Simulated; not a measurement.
# Tl3Ge2H: one candidate of a structure search, part 4 of 4

Aim: relax a trial structure of Tl3Ge2H and see where it ends.

DFT PBE, scalar-relativistic, plane waves, PAW.

## (6) Relaxing again on a mesh for the new cell

Input file input.yaml:

```yaml
crystal:
  lattice:
    - [7.2973610427, 0.0, 0.0]
    - [-3.6486805214, 6.3197000436, 0.0]
    - [0.0, 0.0, 4.0937969418]
  atoms:
    - { symbol: Tl, position: [0.5, 0.5, 0.5] }
    - { symbol: Tl, position: [0.5, 0.0, 0.5] }
    - { symbol: Tl, position: [0.0, 0.5, 0.5] }
    - { symbol: Ge, position: [0.6666666667, 0.3333333333, 0.0] }
    - { symbol: Ge, position: [0.3333333333, 0.6666666667, 0.0] }
    - { symbol: H, position: [0.0, 0.0, 0.0] }
basis:
  ecutwfc: 420
kpoints:
  mp_grid: { grid: [6, 6, 10] }
hamiltonian:
  xc: pbe
scf:
  occupations: { method: gaussian, width: 0.1 }
output:
  forces: true
  stress: true
  eigenvalues: true
  write_density: true
  write_potential: true
  elf: true
  volumetric_format: npy
relax:
  adjacent_minimum: "off"
  f_tol: 0.01
  max_steps: 80
  cell: { stress_tol: 0.05 }
```

Launch:

```sh
$ dft run input.yaml --threads 1 --pin off --max-ram 2560MiB --backend cpu --events-out ev --progress --plain --runs-dir out
```

What it wrote:

```text
Warning: RAYON_NUM_THREADS=1 ignored (pool sized by the plan → 1); use --threads N
Engine: dft, aarch64-unknown-linux-gnu
Pseudopotentials: kind: paw
Pseudopotential: Tl, paw, valence charge 13, recommended cutoff 420 eV (normal), Tl.paw
Pseudopotential: Ge, paw, valence charge 14, recommended cutoff 420 eV (normal), Ge.paw
Pseudopotential: H, paw, valence charge 1, recommended cutoff 420 eV (normal), H.paw
Functional definition: PBE
  parameter kappa = 0.804
  parameter beta = 0.06672455060314922
  exchange = pbe_x(kappa = kappa, mu = beta*pi^2/3)
  correlation = pbe_c(beta = beta)
Crystal: 6 atoms, lattice volume = 188.794 Å³
Basis set: ecut = 420 eV, 3649 PW (Γ), exchange–correlation on 100×100×60 points (8 copies of the dense FFT grid, shifted against one another)
Bands: 41, of which v1, the nominal top of the filled ones, is band 34 counted from 1 (33 counted from 0)
Symmetry: 24 space group operations
Space group: P6/mmm (ITA 191), of the structure as read, at distance tolerance 5.7e-5 Å
k-points: 42 of 360
Non-local potential: Tl, projectors of the file, l = 0: 2, l = 1: 2, l = 2: 2, l = 3: 1
Non-local potential: Ge, projectors of the file, l = 0: 2, l = 1: 2, l = 2: 3, l = 3: 1
Non-local potential: H, projectors of the file, l = 0: 2, l = 1: 1
PAW form: soft (Blöchl's): semilocal exchange-correlation on the pseudo side does not see the compensation charge
PAW one-centre angular grid: Tl, 590 points (default); XC on 64 Gauss nodes
PAW one-centre angular grid: Ge, 590 points (default); XC on 64 Gauss nodes
PAW one-centre angular grid: H, 110 points (default); XC on 64 Gauss nodes
Initial density: superposition of atomic densities (neutral atoms: chi_scale 0, normalization atom), corrected by the library's trained network
Initial wavefunctions: pseudopotential atomic-orbital guess
Functional: x = pbe(κ = 0.804, μ = 0.2195149727645171), c = pbe(β = 0.06672455060314922)
SCF iter   1: F=—  HF=-42934.129664 eV  |F-HF|=—  |Δ(HF+E_count)|=         —  Δρ=4.54e-3  dr2=1.56e-1  ethr=1.77e-3  ⟨swp⟩=6.3  Hψ=7056  notcnv=0  defer=1
preconditioner: auto → LDOS  [metal: Δε(μ)=0.009 eV  Ē_g=15.752 eV  σ=0.100 eV  W_gap=0.05  n_scr=32 (ndim 8)  ℏωp=22.3 eV  f_vac=0.173  D(μ)=3.43/eV (n_scr^D=14)  β→1.0]
SCF iter   2: F=—  HF=-42934.117372 eV  |F-HF|=—  |Δ(HF+E_count)|=   1.23e-2  Δρ=1.03e-3  dr2=2.12e-3  ethr=2.29e-4  ⟨swp⟩=1.4  Hψ=2094  notcnv=0  defer=4
SCF iter   3: F=—  HF=-42934.118645 eV  |F-HF|=—  |Δ(HF+E_count)|=   1.27e-3  Δρ=7.61e-4  dr2=1.16e-3  ethr=3.12e-6  ⟨swp⟩=2.0  Hψ=2659  notcnv=0  defer=4
SCF iter   4: F=—  HF=-42934.118183 eV  |F-HF|=—  |Δ(HF+E_count)|=   4.63e-4  Δρ=2.46e-4  dr2=1.31e-4  ethr=1.70e-6  ⟨swp⟩=2.0  Hψ=2622  notcnv=0  defer=4
SCF iter   5: F=—  HF=-42934.118192 eV  |F-HF|=—  |Δ(HF+E_count)|=   9.50e-6  Δρ=8.27e-5  dr2=1.89e-5  ethr=1.93e-7  ⟨swp⟩=2.0  Hψ=1714  notcnv=0  defer=4
SCF iter   6: F=—  HF=-42934.118126 eV  |F-HF|=—  |Δ(HF+E_count)|=   6.65e-5  Δρ=1.77e-5  dr2=7.15e-7  ethr=2.78e-8  ⟨swp⟩=3.0  Hψ=3058  notcnv=0  defer=4
SCF iter   7: F=-42934.118126 eV  HF=-42934.118126 eV  |F-HF|=4.51e-8  |Δ(HF+E_count)|=   2.81e-7  Δρ=4.16e-6  dr2=2.35e-8  ethr=1.47e-10  ⟨swp⟩=12.7  Hψ=11979  notcnv=0
SCF 1 converged in 7 iterations: F = -42934.118126 eV  dr2 = 2.35e-8
relax step   1: F+E_penalty+E_count = -42934.11812568 eV  Δ(F+E_penalty+E_count) = +0.000e0 eV  max|allowed force component| = 1.002e-16 eV/Å  Δτ_max = 0.0000 Å  P = -0.198 GPa  Ω = 188.794 Å³  (7 SCF iters, dr2 threshold 1.00e-7 eV, accepted)
Crystal: 6 atoms, lattice volume = 188.230 Å³
Basis set: ecut = 420 eV, 3673 PW (Γ), exchange–correlation on 100×100×60 points (8 copies of the dense FFT grid, shifted against one another)
Initial density: handed on by an earlier stage of this run
Initial wavefunctions: those handed on with the density
iter 1 solved again at ethr=4.33e-6 eV; its pass at ethr=3.10e-3 eV (dr2=2.94e-3 eV) is discarded
SCF iter   1: F=—  HF=-42934.134515 eV  |F-HF|=—  |Δ(HF+E_count)|=         —  Δρ=8.77e-4  dr2=2.84e-3  ethr=4.33e-6  ⟨swp⟩=1.9  Hψ=9188  notcnv=0
preconditioner: auto → LDOS  [metal: Δε(μ)=0.025 eV  Ē_g=11.171 eV  σ=0.100 eV  W_gap=0.14  n_scr=32 (ndim 8)  ℏωp=18.8 eV  f_vac=0.162  D(μ)=3.03/eV (n_scr^D=8)  β→1.0]
SCF iter   2: F=—  HF=-42934.134155 eV  |F-HF|=—  |Δ(HF+E_count)|=   3.60e-4  Δρ=2.44e-4  dr2=1.39e-4  ethr=4.18e-6  ⟨swp⟩=2.3  Hψ=2279  notcnv=0
SCF iter   3: F=—  HF=-42934.134072 eV  |F-HF|=—  |Δ(HF+E_count)|=   8.32e-5  Δρ=1.28e-4  dr2=3.49e-5  ethr=2.05e-7  ⟨swp⟩=2.0  Hψ=2732  notcnv=0
SCF iter   4: F=—  HF=-42934.134062 eV  |F-HF|=—  |Δ(HF+E_count)|=   1.08e-5  Δρ=2.44e-5  dr2=2.00e-6  ethr=5.14e-8  ⟨swp⟩=2.0  Hψ=2701  notcnv=0
SCF iter   5: F=-42934.134062 eV  HF=-42934.134062 eV  |F-HF|=5.91e-8  |Δ(HF+E_count)|=   3.76e-7  Δρ=8.00e-6  dr2=2.09e-7  ethr=8.82e-10  ⟨swp⟩=10.6  Hψ=12490  notcnv=0
SCF 2 converged in 5 iterations: F = -42934.134062 eV  dr2 = 2.09e-7
relax step   2: F+E_penalty+E_count = -42934.13406183 eV  Δ(F+E_penalty+E_count) = -1.594e-2 eV  max|allowed force component| = 3.547e-17 eV/Å  Δτ_max = 0.0000 Å  P = +0.143 GPa  Ω = 188.230 Å³  energy of the carried Pulay correction = +1.242e-4 eV  (5 SCF iters, dr2 threshold 6.00e-7 eV, accepted)
Crystal: 6 atoms, lattice volume = 189.733 Å³
Basis set: ecut = 420 eV, 3769 PW (Γ), exchange–correlation on 100×100×60 points (8 copies of the dense FFT grid, shifted against one another)
iter 1 solved again at ethr=3.89e-6 eV; its pass at ethr=3.10e-3 eV (dr2=2.64e-3 eV) is discarded
SCF iter   1: F=—  HF=-42934.141084 eV  |F-HF|=—  |Δ(HF+E_count)|=         —  Δρ=8.49e-4  dr2=2.56e-3  ethr=3.89e-6  ⟨swp⟩=2.0  Hψ=8898  notcnv=0
preconditioner: auto → LDOS  [metal: Δε(μ)=0.043 eV  Ē_g=11.169 eV  σ=0.100 eV  W_gap=0.23  n_scr=32 (ndim 8)  ℏωp=18.7 eV  f_vac=0.170  D(μ)=2.88/eV (n_scr^D=8)  β→1.0]
SCF iter   2: F=—  HF=-42934.140799 eV  |F-HF|=—  |Δ(HF+E_count)|=   2.85e-4  Δρ=1.79e-4  dr2=8.11e-5  ethr=3.76e-6  ⟨swp⟩=2.0  Hψ=2079  notcnv=0
SCF iter   3: F=—  HF=-42934.140733 eV  |F-HF|=—  |Δ(HF+E_count)|=   6.62e-5  Δρ=6.42e-5  dr2=7.81e-6  ethr=1.19e-7  ⟨swp⟩=2.0  Hψ=3153  notcnv=0
SCF iter   4: F=—  HF=-42934.140728 eV  |F-HF|=—  |Δ(HF+E_count)|=   4.51e-6  Δρ=2.33e-5  dr2=1.02e-6  ethr=1.15e-8  ⟨swp⟩=2.0  Hψ=3153  notcnv=0
SCF iter   5: F=-42934.140728 eV  HF=-42934.140728 eV  |F-HF|=6.50e-8  |Δ(HF+E_count)|=   2.79e-7  Δρ=7.02e-6  dr2=1.42e-7  ethr=2.95e-10  ⟨swp⟩=9.7  Hψ=12006  notcnv=0
SCF 3 converged in 5 iterations: F = -42934.140728 eV  dr2 = 1.42e-7
relax step   3: F+E_penalty+E_count = -42934.14072808 eV  Δ(F+E_penalty+E_count) = -6.666e-3 eV  max|allowed force component| = 9.252e-17 eV/Å  Δτ_max = 0.0000 Å  P = +0.128 GPa  Ω = 189.733 Å³  energy of the carried Pulay correction = -2.201e-4 eV  (5 SCF iters, dr2 threshold 2.01e-7 eV, accepted)
[... 12 lines left out ...]
relax step   4: F+E_penalty+E_count = -42934.15205811 eV  Δ(F+E_penalty+E_count) = -1.133e-2 eV  max|allowed force component| = 7.633e-17 eV/Å  Δτ_max = 0.0000 Å  P = +0.145 GPa  Ω = 195.670 Å³  energy of the carried Pulay correction = -1.553e-3 eV  (7 SCF iters, dr2 threshold 1.40e-7 eV, accepted)
[... 10 lines left out ...]
relax step   5: F+E_penalty+E_count = -42934.15235524 eV  Δ(F+E_penalty+E_count) = -2.971e-4 eV  max|allowed force component| = 5.551e-17 eV/Å  Δτ_max = 0.0000 Å  P = +0.019 GPa  Ω = 196.572 Å³  energy of the carried Pulay correction = -1.750e-3 eV  (5 SCF iters, dr2 threshold 1.07e-7 eV, accepted)
[... 13 lines left out ...]
relax step   6: F+E_penalty+E_count = -42934.15204699 eV  Δ(F+E_penalty+E_count) = +3.083e-4 eV  max|allowed force component| = 8.095e-18 eV/Å  Δτ_max = 0.0000 Å  P = -0.013 GPa  Ω = 197.368 Å³  energy of the carried Pulay correction = -1.924e-3 eV  (8 SCF iters, accepted)
[... 13 lines left out ...]
relax step   7: F+E_penalty+E_count = -42934.15231872 eV  Δ(F+E_penalty+E_count) = -2.717e-4 eV  max|allowed force component| = 7.170e-17 eV/Å  Δτ_max = 0.0000 Å  P = -0.000 GPa  Ω = 196.871 Å³  energy of the carried Pulay correction = -1.816e-3 eV  (8 SCF iters, accepted)
Basis set: ecut = 420 eV, 3859 PW (Γ), exchange–correlation on 108×108×54 points (8 copies of the dense FFT grid, shifted against one another)
Initial wavefunctions: pseudopotential atomic-orbital guess (no wavefunctions were taken with the density)
iter 1 solved again at ethr=4.32e-7 eV; its pass at ethr=3.10e-3 eV (dr2=2.94e-4 eV) is discarded
SCF iter   1: F=—  HF=-42934.075991 eV  |F-HF|=—  |Δ(HF+E_count)|=         —  Δρ=1.10e-3  dr2=3.35e-4  ethr=4.32e-7  ⟨swp⟩=2.7  Hψ=10764  notcnv=0
preconditioner: auto → LDOS  [metal: Δε(μ)=0.019 eV  Ē_g=11.110 eV  σ=0.100 eV  W_gap=0.11  n_scr=32 (ndim 8)  ℏωp=18.3 eV  f_vac=0.203  D(μ)=3.22/eV (n_scr^D=14)  β→1.0]
SCF iter   2: F=—  HF=-42934.155051 eV  |F-HF|=—  |Δ(HF+E_count)|=   7.91e-2  Δρ=2.28e-4  dr2=5.68e-4  ethr=4.32e-7  ⟨swp⟩=3.0  Hψ=2879  notcnv=0
SCF iter   3: F=—  HF=-42934.154422 eV  |F-HF|=—  |Δ(HF+E_count)|=   6.29e-4  Δρ=1.25e-4  dr2=8.87e-5  ethr=4.32e-7  ⟨swp⟩=1.5  Hψ=1743  notcnv=0
SCF iter   4: F=—  HF=-42934.154993 eV  |F-HF|=—  |Δ(HF+E_count)|=   5.72e-4  Δρ=4.13e-5  dr2=4.62e-6  ethr=1.30e-7  ⟨swp⟩=2.0  Hψ=1822  notcnv=0
SCF iter   5: F=—  HF=-42934.155039 eV  |F-HF|=—  |Δ(HF+E_count)|=   4.55e-5  Δρ=2.84e-5  dr2=1.73e-6  ethr=6.80e-9  ⟨swp⟩=2.0  Hψ=3150  notcnv=0
SCF iter   6: F=—  HF=-42934.155044 eV  |F-HF|=—  |Δ(HF+E_count)|=   4.96e-6  Δρ=9.36e-6  dr2=5.74e-7  ethr=2.54e-9  ⟨swp⟩=2.0  Hψ=3140  notcnv=0
SCF iter   7: F=—  HF=-42934.155044 eV  |F-HF|=—  |Δ(HF+E_count)|=   4.03e-9  Δρ=3.78e-6  dr2=1.50e-7  ethr=8.45e-10  ⟨swp⟩=2.0  Hψ=1885  notcnv=0
SCF iter   8: F=—  HF=-42934.155044 eV  |F-HF|=—  |Δ(HF+E_count)|=   8.29e-9  Δρ=7.10e-7  dr2=5.15e-9  ethr=2.20e-10  ⟨swp⟩=2.0  Hψ=2096  notcnv=0
SCF iter   9: F=—  HF=-42934.155044 eV  |F-HF|=—  |Δ(HF+E_count)|=  7.42e-10  Δρ=2.20e-7  dr2=4.58e-10  ethr=7.57e-12  ⟨swp⟩=2.0  Hψ=2049  notcnv=0
SCF iter  10: F=-42934.155044 eV  HF=-42934.155044 eV  |F-HF|=0.00e0  |Δ(HF+E_count)|=  2.18e-11  Δρ=2.21e-8  dr2=1.01e-12  ethr=1.00e-12  ⟨swp⟩=5.0  Hψ=7927  notcnv=0
SCF 8 converged in 10 iterations: F = -42934.155044 eV  dr2 = 1.01e-12
relax step   8: F+E_penalty+E_count = -42934.15504375 eV  Δ(F+E_penalty+E_count) = -2.725e-3 eV  max|allowed force component| = 7.247e-17 eV/Å  Δτ_max = 0.0000 Å  P = +0.007 GPa  Ω = 196.871 Å³  stress off target by 1.42e-2 GPa  SCF on the basis re-selected at this cell (its energy is not comparable with the rows above)  (10 SCF iters)
basis re-selected at this cell: Δ(F+E_penalty+E_count) = -2.725e-3 eV, ΔP = +0.007 GPa vs the last step (what re-selecting the basis moved, of the pressure what is left beyond the Pulay correction that the steps carried, after the strain that the cell walked since its last selection, with what the two solves' SCF thresholds leave and, on support functions, any second-order correction that the steps lacked; it is no measure of the basis error at this ecutwfc). The dense FFT grid was sized anew with the basis: this SCF ran on 54×54×27 points, the steps before it on 50×50×30, so part of this shift can come from that change (see relax.cell in the input reference). This SCF's stress stands 1.42e-2 GPa from its target on what of the cell is left free (relax.cell.stress_tol is 5.00e-2 GPa) and its largest allowed force component is 7.25e-17 eV/Å (relax.f_tol is 1.00e-2 eV/Å): within both
SCF converged after 10 iterations
Free energy (F): -42934.155044 eV
Harris-Foulkes:  -42934.155044 eV  (|F-HF|=0.00e0)
Internal energy: -42934.138885 eV  (E = F + TS)
E sigma→0 (E₀):  -42934.146964 eV
Entropy (-TS):   -0.016159 eV (-2.693 meV/atom)
Fermi energy:    4.880148 eV
--- Per-component energies (eV) ---
  E_band       = -578.848253
  E_kinetic    = 1230.515746
  E_local      = -10739.262102  (includes V_loc(G=0)·N_el)
  E_nonlocal   = 1782.713879
  E_hartree    = 4570.624243
  E_xc         = -847.391270
  E_vxc        = -560.393488  (∫ρ·V_xc dr)
  E_paw        = -34526.813326  (= ΣΔE_a)
  E_vpaw       = -1433.670515  (= ΣTr[D̂ρ^β])
  E_aug_tail   = -0.000218  (compensation charges beyond the density's cutoff)
  E_ewald      = -4404.525837
  E_smearing   = -0.016159  (= −TS)
  E_closure    = -0.000000  (closes the sum)
  Σ components = -42934.155044   (vs F -42934.155044, Δ=0.00e0)
--- Forces (eV/Å), atoms counted from 1 ---
  atom   1  Tl     0.00000000    -0.00000000     0.00000000
  atom   2  Tl     0.00000000     0.00000000     0.00000000
  atom   3  Tl     0.00000000     0.00000000     0.00000000
  atom   4  Ge     0.00000000     0.00000000     0.00000000
  atom   5  Ge    -0.00000000    -0.00000000    -0.00000000
  atom   6  H      0.00000000    -0.00000000     0.00000000
  max |Σ_I F_I| component: 9.25e-18 eV/Å
--- Stress (GPa, compression-positive) ---
        0.014168       0.000000       0.000000
        0.000000       0.014168      -0.000000
        0.000000      -0.000000      -0.007003
  P = ⅓ Tr σ = 0.0071 GPa (0.071 kbar)
--- Band table (eV; the first three rows and the last of 42) ---
  k-point 0: bands = ["-19.6964", "-19.6950", "-19.6885", "-19.6885", "-19.6870", "-19.6870", "-19.6528", "-19.6528", "-19.6513", "-19.6513", "-7.0354", "-6.6834", "-6.6666", "-6.6555", "-6.6555", "-6.6296", "-6.6296", "-6.5159", "-6.5159", "-6.4604", "-6.4604", "-6.4596", "-6.4596", "-6.4402", "-6.3932", "-5.0567", "-3.8181", "-1.5901", "-1.5901", "2.6878", "2.8894", "2.8894", "4.4515", "5.0041", "7.0552", "7.0552", "7.2221", "8.3301", "8.3301", "8.4012", "9.1069"]
  k-point 1: bands = ["-19.6955", "-19.6942", "-19.6886", "-19.6886", "-19.6874", "-19.6874", "-19.6527", "-19.6527", "-19.6513", "-19.6513", "-7.0028", "-6.7231", "-6.6637", "-6.6502", "-6.6502", "-6.6109", "-6.6109", "-6.5314", "-6.5314", "-6.4673", "-6.4673", "-6.4550", "-6.4550", "-6.4469", "-6.3926", "-4.9893", "-3.6584", "-1.4961", "-1.4961", "2.1121", "3.0237", "3.0237", "4.3156", "5.5239", "5.8789", "7.1524", "7.1524", "7.4684", "7.4684", "9.2102", "9.8484"]
  k-point 2: bands = ["-19.6930", "-19.6919", "-19.6888", "-19.6888", "-19.6886", "-19.6886", "-19.6525", "-19.6525", "-19.6515", "-19.6515", "-6.9254", "-6.8539", "-6.6418", "-6.6418", "-6.6081", "-6.5715", "-6.5715", "-6.5636", "-6.5636", "-6.4872", "-6.4872", "-6.4644", "-6.4345", "-6.4345", "-6.3912", "-4.7719", "-3.2220", "-1.2123", "-1.2123", "0.9175", "3.4181", "3.4181", "4.2370", "4.3774", "5.9250", "5.9250", "6.1910", "7.3960", "7.3960", "9.5030", "10.5356"]
  k-point 41: bands = ["-19.6915", "-19.6905", "-19.6905", "-19.6895", "-19.6862", "-19.6862", "-19.6522", "-19.6518", "-19.6518", "-19.6514", "-6.9154", "-6.9154", "-6.6503", "-6.6285", "-6.6285", "-6.5957", "-6.5621", "-6.5342", "-6.5342", "-6.5035", "-6.5020", "-6.5020", "-6.3967", "-6.3967", "-6.3416", "-2.5467", "-2.5467", "-1.5214", "-1.5214", "0.1095", "2.4453", "4.0423", "4.0423", "4.0431", "4.0431", "4.9358", "6.1474", "6.7165", "8.2612", "8.2612", "8.3373"]
--- Relaxed structure (7 steps of the walk, 7 accepted, 1 SCFs on fresh bases) ---
  F+E_penalty+E_count = -42934.15504375 eV   max|allowed force component| = 7.247e-17 eV/Å   (the final SCF, on the basis selected at the relaxed cell)
  cell:  # Å, volume = 196.8711 Å³
    - [7.704145815556249, 3.047663987142072e-11, 6.124680843867573e-35]
    - [-3.8520729078045184, 6.671985990716055, -1.0134512689807045e-34]
    - [3.435926982572884e-35, -4.5812359767638454e-35, 3.8300307423579145]
  atoms:
    - { symbol: Tl, position: [0.5, 0.5, 0.49999999999999994] }
    - { symbol: Tl, position: [0.5, 3.4331876469327716e-36, 0.49999999999999994] }
    - { symbol: Tl, position: [-5.551115123125783e-17, 0.5, 0.49999999999999994] }
    - { symbol: Ge, position: [0.6666666666666669, 0.3333333333333333, -2.3386691213306712e-51] }
    - { symbol: Ge, position: [0.33333333333333337, 0.666666666666667, 0.0] }
    - { symbol: H, position: [1.6630261821380762e-34, -4.2749682879978253e-35, -5.147557589468029e-85] }
```

Run time: 3.1 min. Hardware: 1 thread of Arm Neoverse V1, shared host; peak memory 0.58 GiB.

Relaxation path:

```
step  energy from step 1 (eV/cell)  largest force component (eV/Å)  pressure (GPa)  volume (Å³)
   1                        0.0000                          0.0000           -0.20       188.79
   2                       -0.0159                          0.0000            0.14       188.23
   3                       -0.0226                          0.0000            0.13       189.73
   4                       -0.0339                          0.0000            0.15       195.67
   5                       -0.0342                          0.0000            0.02       196.57
   6                       -0.0339                          0.0000           -0.01       197.37
   7                       -0.0342                          0.0000            0.00       196.87
   8                       -0.0369                          0.0000            0.01       196.87
```

Step 1 is the start. Step 8 repeats the geometry before it on a plane-wave basis chosen anew for that cell, so its energy need not be comparable with the rows above.

|  | before | after | change |
| --- | --- | --- | --- |
| a (Å) | 7.297 | 7.704 | +5.6 % |
| b (Å) | 7.297 | 7.704 | +5.6 % |
| c (Å) | 4.094 | 3.830 | -6.4 % |
| volume (Å³/atom) | 31.47 | 32.81 | +4.3 % |
| shortest distance (Å) | 2.937 | 2.935 | -0.1 % |
| space group (0.01 Å) | P6/mmm | P6/mmm | same |

The run keeps the 24 symmetry operations of the start, so it could not have lowered the symmetry.

Density in a lattice plane of the grid's cell (edges 7.70 and 7.70 Å, at 0.000 of the third edge), which holds Ge and H.

Values in e/Å³, 12 rows by 12 columns:
```
 0.22  0.05  0.02  0.02  0.05  0.10  0.10  0.05  0.02  0.02  0.05  0.21
 0.03  0.02  0.02  0.06  0.18  0.30  0.18  0.06  0.02  0.01  0.03  0.05
 0.01  0.02  0.06  0.27  1.93  1.75  0.26  0.06  0.02  0.01  0.01  0.02
 0.03  0.05  0.18  1.93 56.41  1.93  0.18  0.05  0.03  0.02  0.02  0.02
 0.06  0.10  0.30  1.75  1.93  0.31  0.10  0.06  0.05  0.06  0.06  0.05
 0.08  0.10  0.18  0.26  0.18  0.10  0.08  0.10  0.18  0.26  0.18  0.10
 0.06  0.05  0.06  0.06  0.05  0.06  0.10  0.31  1.93  1.75  0.30  0.10
 0.03  0.02  0.02  0.02  0.03  0.05  0.18  1.93 56.41  1.93  0.18  0.05
 0.01  0.02  0.01  0.01  0.02  0.06  0.26  1.75  1.93  0.27  0.06  0.02
 0.03  0.05  0.03  0.01  0.02  0.06  0.18  0.30  0.18  0.06  0.02  0.02
 0.22  0.21  0.05  0.02  0.02  0.05  0.10  0.10  0.05  0.02  0.02  0.05
 1.44  0.22  0.03  0.01  0.03  0.06  0.08  0.06  0.03  0.01  0.03  0.22
```
Columns run along the first of these edges and rows up along the second, over one cell in 12 and 12 even steps from the bottom left corner. Atoms in the plane (fractional): Ge at (0.67, 0.33), Ge at (0.33, 0.67), H at (0.00, 1.00).

ELF in the same plane.

Ten even steps from ' ' (0.03) to '@' (1.00):
```
@@@@@@%%::          ........          --@@@@@@@@
@@@@%%::      ....::----::::..        ++@@@@@@@@
@@++..      ..--==++++++==--::..      --%%@@@@@@
::        ::==++========++==::..      ..--++++==
        ::======::..::======::                  
      ::====--..    ..==++==..                  
    ..--++==::  ..  --====::..                  
    ::======::  ..--====::..      ....::::..    
  ..::==++==----======::..  ....::--====--::....
  ..::--++++====++--::......::--++====++++--::..
  ....::--====--::....  ..::======----==++==::..
      ..::::....      ..::====--..  ::======::  
                    ..::====--  ..  ::==++--..  
                    ..==++==..    ..--====::    
                    ::======::..::======::      
::==++++--..      ..::==++========++==::        
@@@@@@@@%%--      ..::--==++++++==--..      ..++
@@@@@@@@@@++        ..::::----::....      ::%%@@
@@@@@@@@@@--          ........          ::%%@@@@
@@@@@@@@##..                          ..##@@@@@@
```
Columns run along the first of these edges and rows up along the second, over one cell in 24 and 20 even steps from the bottom left corner. Atoms in the plane (fractional): Ge at (0.67, 0.33), Ge at (0.33, 0.67), H at (0.00, 1.00).

Both are smooth fields of the valence electrons: close to the nuclei they are not physical.

The highest ELF values outside the cores: 1.00 at H; 0.54 beside Ge, off the lines to its neighbours, 1.2 Å from Ge.

## (7) Results

What follows sums up all 4 parts. Changes of volume or cell count from the first structure of part 1.

| quantity | value |
| --- | --- |
| symmetry at the end (tolerance 0.05 Å) | space group P6/mmm (No. 191) |
| conventional cell | a = 7.704 Å, b = 7.704 Å, c = 3.830 Å, α = 90.00°, β = 90.00°, γ = 120.00° |
| volume | 32.81 Å³/atom |
| energy over the elements (uncorrected; H, N, O, F and Cl as molecules) | +0.69 eV/atom |
| gap on the mesh | none (metal) |

**Reading.** The space group P6/mmm (No. 191) is kept, and the volume per atom grows by 34.0 % from the first guess. The formation energy is positive, so the separate elements lie lower. No finished test with a distortion of lower symmetry is shown, so the end may be a saddle point. Spin-orbit coupling is left out for Tl.
